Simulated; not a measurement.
# C on Li (110), part 2 of 4

The task, for Li: compare the adsorption sites of C.

DFT r2SCAN, scalar-relativistic, plane waves, PAW.

## Step 3: Changed: mp_grid.grid [15, 15, 1]

Contents of input.yaml:

```yaml
crystal:
  lattice:
    - [3.0112508063, 0.0, 0.0]
    - [-1.0037502688, 2.8390344867, 0.0]
    - [0.0, 0.0, 26.376027963]
  atoms:
    - { symbol: Li, position: [0.5, 0.5, 0.3222623214] }
    - { symbol: Li, position: [0.0, 0.0, 0.4154786309] }
    - { symbol: Li, position: [0.5, 0.5, 0.5080324359] }
    - { symbol: Li, position: [0.0, 0.0, 0.6061213285] }
    - { symbol: C, position: [0.0, 0.0, 0.683214384] }
basis:
  ecutwfc: 500
kpoints:
  mp_grid: { grid: [15, 15, 1] }
hamiltonian:
  xc: r2scan
scf:
  occupations: { method: gaussian, width: 0.1 }
output:
  forces: true
  eigenvalues: true
efield:
  axis: 3
  dipole_correction: true
  ramp_width: 0.04
```

The run is started by

```bash
dft run input.yaml --threads 1 --pin off --max-ram 2560MiB --backend cpu --events-out ev --progress --plain --runs-dir out
```

The program printed, shortened:

```text
Warning: RAYON_NUM_THREADS=1 ignored (pool sized by the plan → 1); use --threads N
[...]
Pseudopotentials: kind: paw
Pseudopotential: Li, paw, valence charge 3, recommended cutoff 500 eV (meta_gga), Li.paw
Pseudopotential: C, paw, valence charge 4, recommended cutoff 500 eV (meta_gga), C.paw
Functional definition: r2SCAN
[...]
Crystal: 5 atoms, lattice volume = 225.490 Å³
[...]
--- Forces (eV/Å), atoms counted from 1 ---
  atom   1  Li     0.00000000    -0.00000000     0.06871337
  atom   2  Li     0.00000000     0.00000000    -0.08667910
  atom   3  Li    -0.00000000     0.00000000    -0.00717046
  atom   4  Li    -0.00000000     0.00000000     0.00965830
  atom   5  C      0.00000000     0.00000000     0.01572687
[...]
--- Band table (eV; the first three rows and the last of 64) ---
  k-point 0: bands = ["-51.0105", "-50.5710", "-50.5566", "-50.0215", "-12.4429", "-6.0212", "-5.2297", "-4.1105", "-3.3405", "-2.3636", "-0.1177", "0.4142", "0.6941"]
[...]
```

Wall time 29 s (1 thread of Intel Xeon Platinum 8488C (Sapphire Rapids), shared host); peak memory 0.92 GiB.

```
    run     ending  energy change  gap (eV)  force (eV/Å)  cycles  time
 step 2  converged              0      0.00          0.09       -  71 s
variant  converged  -2.7 meV/atom      0.00          0.09      11  29 s
```

Changing the k-point mesh moves the energy by -2.7 meV/atom. Sampling errors of the energy have no fixed sign.

[end of part 2 of 4]
